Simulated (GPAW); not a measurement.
The system is VGe3.

```
CELL_PARAMETERS angstrom
4.76800 0.00000 0.00000
0.00000 4.76800 0.00000
0.00000 0.00000 4.76800
ATOMIC_POSITIONS crystal
Ge 0.00000 0.50000 0.25000
Ge 0.00000 0.50000 0.75000
Ge 0.50000 0.25000 0.00000
Ge 0.75000 0.00000 0.50000
Ge 0.50000 0.75000 0.00000
Ge 0.25000 0.00000 0.50000
V 0.50000 0.50000 0.50000
V 0.00000 0.00000 0.00000
```

Base run:

| Item | Value |
| --- | --- |
| Program | GPAW 26.7.0 |
| Functional | PBEsol |
| Potentials or basis | PAW data sets generated in the run's folder for this functional |
| Cutoff | 600 eV |
| Basis | pw |
| k mesh | 6 × 6 × 6 |
| Occupations | fermi-dirac, width 0.05 eV |
| Spin | collinear spin, ferromagnetic start |
| Starting moments | [0.0, 0.0, 0.0, 0.0, 0.0, 0.0, 2.0, 2.0] μB |

Its results: pressure 23.2 GPa; net moment 2.52 μB per cell; site moments Ge -0.01; V +1.07 μB.

**Question.** After a change of settings the same cell gave: pressure 32.1 GPa; net moment 4.22 μB per cell; site moments Ge -0.03; V +2.04 μB. Which change was it?
A. k mesh from 6 × 6 × 6 to 5 × 5 × 5
B. k mesh from 6 × 6 × 6 to 5 × 5 × 5; hubbard terms from none to V d U = 6 eV
C. k mesh from 6 × 6 × 6 to 5 × 5 × 5; hubbard terms from none to V d U = 4 eV

**Answer.** C.

Caveats: so large a pressure means that the cell lies far from this level's equilibrium, or that cutoff or potentials fall short (some runs); the pressure on the cell as given is tens of GPa (some runs); the U is typed as a test and isn't derived for this compound (some runs).

Not every run made on this cell is shown here.

Wall-clock times with 8 atoms in the input: PBEsol single point, 4 min on one thread of Arm Neoverse V1; PBEsol+U band structure (6 runs), 4.5 to 5.1 min each on one thread of AMD EPYC 9R45 (Zen 5); PBEsol band structure, 4.8 min on one thread of AMD EPYC 9R45 (Zen 5). The times give a sense of scale, and aren't a controlled comparison. The hosts were shared, so the times are rough.
